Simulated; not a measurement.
**Sr: response to strain**

Sr is deformed so: z strained by +3 % at fixed volume. What stress and forces result, by LAPW, PAW and all-electron datasets made for the crystal?

The COD cell was measured well above room temperature, so it is larger than a cold one.

Method: DFT PBE, scalar-relativistic.

## Step 1: Starting point

It takes space group Im-3m (No. 229, cubic). Conventional cell: a = 4.850 Å, b = 4.850 Å, c = 4.850 Å, α = 90.00°, β = 90.00°, γ = 90.00°. Sr (site symmetry m-3m) has 8 Sr at 4.20 Å as nearest neighbours.

As a file:

```cif
data_structure
_symmetry_space_group_name_H-M 'P 1'
_symmetry_Int_Tables_number 1
_cell_length_a 4.2002
_cell_length_b 4.2002
_cell_length_c 4.2002
_cell_angle_alpha 109.471
_cell_angle_beta 109.471
_cell_angle_gamma 109.471
_cell_volume 57.04
loop_
_atom_site_label
_atom_site_type_symbol
_atom_site_fract_x
_atom_site_fract_y
_atom_site_fract_z
_atom_site_occupancy
Sr1 Sr 0.00000 0.00000 0.00000 1
```

## Step 2: The deformed structure

Space group Im-3m before, I4/mmm after.

## Step 3: LAPW, all electrons

input.yaml reads:

```yaml
crystal:
  lattice:
    - [-2.3894234996, 2.3894234996, 2.49775]
    - [2.3894234996, -2.3894234996, 2.49775]
    - [2.3894234996, 2.3894234996, -2.49775]
  atoms:
    - { symbol: Sr, position: [0.0, 0.0, 0.0] }
kpoints:
  mp_grid: { grid: [10, 10, 10] }
scf:
  occupations: { method: fermi_dirac, width: 0.05 }
hamiltonian:
  xc: pbe
  pseudopotentials: { kind: all_electron, lapw: { basis_error: 0.0005 } }
output:
  forces: true
  stress: true
  eigenvalues: true
```

What it wrote, shortened:

```text
LAPW: plane waves up to 4.616 Å⁻¹, error target 5.0e-4 eV per atom; small_component_spin mean_spin; Sr in spheres of 2.101 Å, 20 of its electrons in bands, Dirac shells []
[...]
Pseudopotentials: kind: all_electron
Pseudopotential: Sr, LAPW, valence charge 20, Koelling and Harmon's equation, gaussian nucleus
Functional definition: PBE
[...]
Crystal: 1 atoms, lattice volume = 57.042 Å³
Basis set: ecut = 81.16445130567679 eV, 87 PW (Γ), exchange–correlation at level 2
Bands: 14, of which v1, the nominal top of the filled ones, is band 10 counted from 1 (9 counted from 0)
Symmetry: 16 space group operations
Space group: I4/mmm (ITA 139), of the structure as read, at distance tolerance 3.8e-5 Å
k-points: 102 of 1000
[...]
SCF iter   1: F=—  HF=-86519.087552 eV  |F-HF|=—  |Δ(HF+E_count)|=         —  Δρ=2.99e-3  dr2=8.98e-3  ethr=4.49e-5  ⟨swp⟩=3.5  Hψ=9472  notcnv=0
[...]
SCF iter   8: F=-86519.097265 eV  HF=-86519.097265 eV  |F-HF|=9.62e-9  |Δ(HF+E_count)|=   3.12e-8  Δρ=3.76e-6  dr2=8.39e-9  ethr=5.65e-10  ⟨swp⟩=3.0  Hψ=4572  notcnv=0
[...]
SCF converged after 8 iterations
Free energy (F): -86519.097265 eV
[...]
E sigma→0 (E₀):  -86519.091737 eV
Entropy (-TS):   -0.011055 eV (-11.055 meV/atom)
Fermi energy:    5.710728 eV
[...]
--- Forces (eV/Å), atoms counted from 1 ---
  atom   1  Sr    -0.00000000     0.00000000     0.00000000
[...]
--- Stress (GPa, compression-positive) ---
       -0.574456       0.000000       0.000000
        0.000000      -0.574456       0.000000
        0.000000       0.000000      -0.592807
  P = ⅓ Tr σ = -0.5806 GPa (-5.806 kbar)
--- Band table (eV; the first three rows and the last of 102) ---
  k-point 0: bands = ["-117.9851", "-117.9846", "-117.9846", "-117.9841", "-117.9828", "-30.9736", "-12.8680", "-12.8680", "-12.8644", "2.1022", "7.9527", "7.9527", "8.1911", "9.1278"]
[...]
```

It took 4.5 s on 1 thread, shared host.

This run gives: pressure -0.58 GPa; no gap.

## Step 4: Frozen-core PAW

input.yaml: that of step 3 with these lines changed.

```diff
@@ -13,3 +13,3 @@
   xc: pbe
-  pseudopotentials: { kind: all_electron, lapw: { basis_error: 0.0005 } }
+  pseudopotentials: { kind: paw }
 output:
@@ -18 +18,2 @@
   eigenvalues: true
+  efg: { contact_densities: true }
```

What it wrote, shortened:

```text
Sr: output.efg is read without spin–orbit coupling, which moves field gradients at and beside such atoms by some per cent and up to a factor of two; PAW files take it under magnetization.noncollinear and magnetization.spin_orbit
[...]
Pseudopotentials: kind: paw
Pseudopotential: Sr, paw, valence charge 10, recommended cutoff 420 eV (normal)
Functional definition: PBE
[...]
Crystal: 1 atoms, lattice volume = 57.042 Å³
Basis set: ecut = 420 eV, 1089 PW (Γ), exchange–correlation on 60×60×60 points (8 copies of the dense FFT grid, shifted against one another)
Bands: 9, of which v1, the nominal top of the filled ones, is band 5 counted from 1 (4 counted from 0)
Symmetry: 16 space group operations
Space group: I4/mmm (ITA 139), of the structure as read, at distance tolerance 3.8e-5 Å
k-points: 102 of 1000
[...]
SCF converged after 6 iterations
Free energy (F): -3544.214944 eV
[...]
E sigma→0 (E₀):  -3544.209418 eV
Entropy (-TS):   -0.011052 eV (-11.052 meV/atom)
Fermi energy:    4.848091 eV
[...]
--- Forces (eV/Å), atoms counted from 1 ---
  atom   1  Sr     0.00000000     0.00000000     0.00000000
[...]
--- Stress (GPa, compression-positive) ---
       -0.574546       0.000000      -0.000000
        0.000000      -0.574546       0.000000
        0.000000       0.000000      -0.593030
  P = ⅓ Tr σ = -0.5807 GPa (-5.807 kbar)
--- PAW observables at the nuclei: V_zz in 10²¹ V/m², potentials from the cell's mean, atoms counted from 1 ---
  atom   1  Sr V_zz =    -0.107283   η = 0.0000   by run symmetry: allowed
            electrostatic potential = -5503.175577 V   contact ρ = 401086.812876 e/Å³
--- Band table (eV; the first three rows and the last of 102) ---
  k-point 0: bands = ["-31.8358", "-13.7304", "-13.7304", "-13.7268", "1.2393", "7.0899", "7.0899", "7.3284", "8.2650"]
[...]
```

Run time: 2.6 s. Hardware: 1 thread, shared host.

In short: pressure -0.58 GPa; no gap; Vzz Sr -0.11 (η = 0.00) (10²¹ V/m²).

## Step 5: Datasets made for this crystal

input.yaml: that of step 4 with these lines changed.

```diff
@@ -13,3 +13,3 @@
   xc: pbe
-  pseudopotentials: { kind: paw }
+  pseudopotentials: { kind: all_electron, datasets: crystal }
 output:
```

What it wrote, shortened:

```text
[...]
Sr: output.efg is read without spin–orbit coupling, which moves field gradients at and beside such atoms by some per cent and up to a factor of two; PAW files take it under magnetization.noncollinear and magnetization.spin_orbit
[...]
Pseudopotentials: kind: all_electron
Pseudopotential: Sr, paw, valence charge 10, recommended cutoff 200 eV (normal), Koelling and Harmon's equation, gaussian nucleus
Functional definition: PBE
[...]
Crystal: 1 atoms, lattice volume = 57.042 Å³
Basis set: ecut = 200 eV, 369 PW (Γ), exchange–correlation on 40×40×40 points (8 copies of the dense FFT grid, shifted against one another)
Bands: 9, of which v1, the nominal top of the filled ones, is band 5 counted from 1 (4 counted from 0)
Symmetry: 16 space group operations
Space group: I4/mmm (ITA 139), of the structure as read, at distance tolerance 3.8e-5 Å
k-points: 102 of 1000
[...]
In the spheres:  the bands' charges fall short by 4.5e-6 e at most (sound up to 1e-3)
Fermi energy:    5.710926 eV
[...]
  The terms above E_closure are by the made datasets' own strengths, without shells solved beside the bands.
--- Forces (eV/Å), atoms counted from 1 ---
  atom   1  Sr     0.00000000    -0.00000000     0.00000000
[...]
--- Stress (GPa, compression-positive) ---
       -0.573135      -0.000000       0.000000
       -0.000000      -0.573135       0.000000
        0.000000       0.000000      -0.591515
  P = ⅓ Tr σ = -0.5793 GPa (-5.793 kbar)
--- PAW observables at the nuclei: V_zz in 10²¹ V/m², potentials from the cell's mean, atoms counted from 1 ---
  atom   1  Sr V_zz =    -0.106495   η = 0.0000   by run symmetry: allowed
            electrostatic potential = -5503.165847 V   contact ρ = 401156.867019 e/Å³
--- Band table (eV; the first three rows and the last of 102) ---
  k-point 0: bands = ["-30.9735", "-12.8680", "-12.8680", "-12.8643", "2.1024", "7.9528", "7.9528", "8.1912"]
[...]
```

Run time: 4.3 s. Hardware: 1 thread, shared host.

Result: pressure -0.58 GPa; no gap; Vzz Sr -0.11 (η = 0.00) (10²¹ V/m²).

## Step 6: Stress and forces compared

Stress (GPa, compression positive):

| method | xx | yy | zz | yz | xz | xy |
| --- | --- | --- | --- | --- | --- | --- |
| LAPW | -0.57 | -0.57 | -0.59 | 0.00 | 0.00 | 0.00 |
| PAW | -0.57 | -0.57 | -0.59 | 0.00 | 0.00 | 0.00 |
| crystal datasets | -0.57 | -0.57 | -0.59 | 0.00 | 0.00 | 0.00 |

| method | pressure (GPa) | Vzz Sr (10²¹ V/m²) | SCF cycles, all passes | time |
| --- | --- | --- | --- | --- |
| LAPW | -0.58 | – | 8 | 4.5 s |
| PAW | -0.58 | -0.11 | 6 | 2.6 s |
| crystal datasets | -0.58 | -0.11 | 7 | 4.3 s |

## Step 7: Summary of results

```
                                 quantity                                              value
                                 pressure  LAPW -0.58, PAW -0.58, crystal datasets -0.58 GPa
largest shear or deviatoric stress (LAPW)                                           0.01 GPa
```

What this shows: The largest part of the stress beyond the pressure is 0.01 GPa in size, in the zz component. No run of the undeformed cell stands beside it, so the pressure holds what the given cell had before the change. PAW: stress within 0.01 GPa of LAPW. Crystal datasets: stress within 0.01 GPa of LAPW.
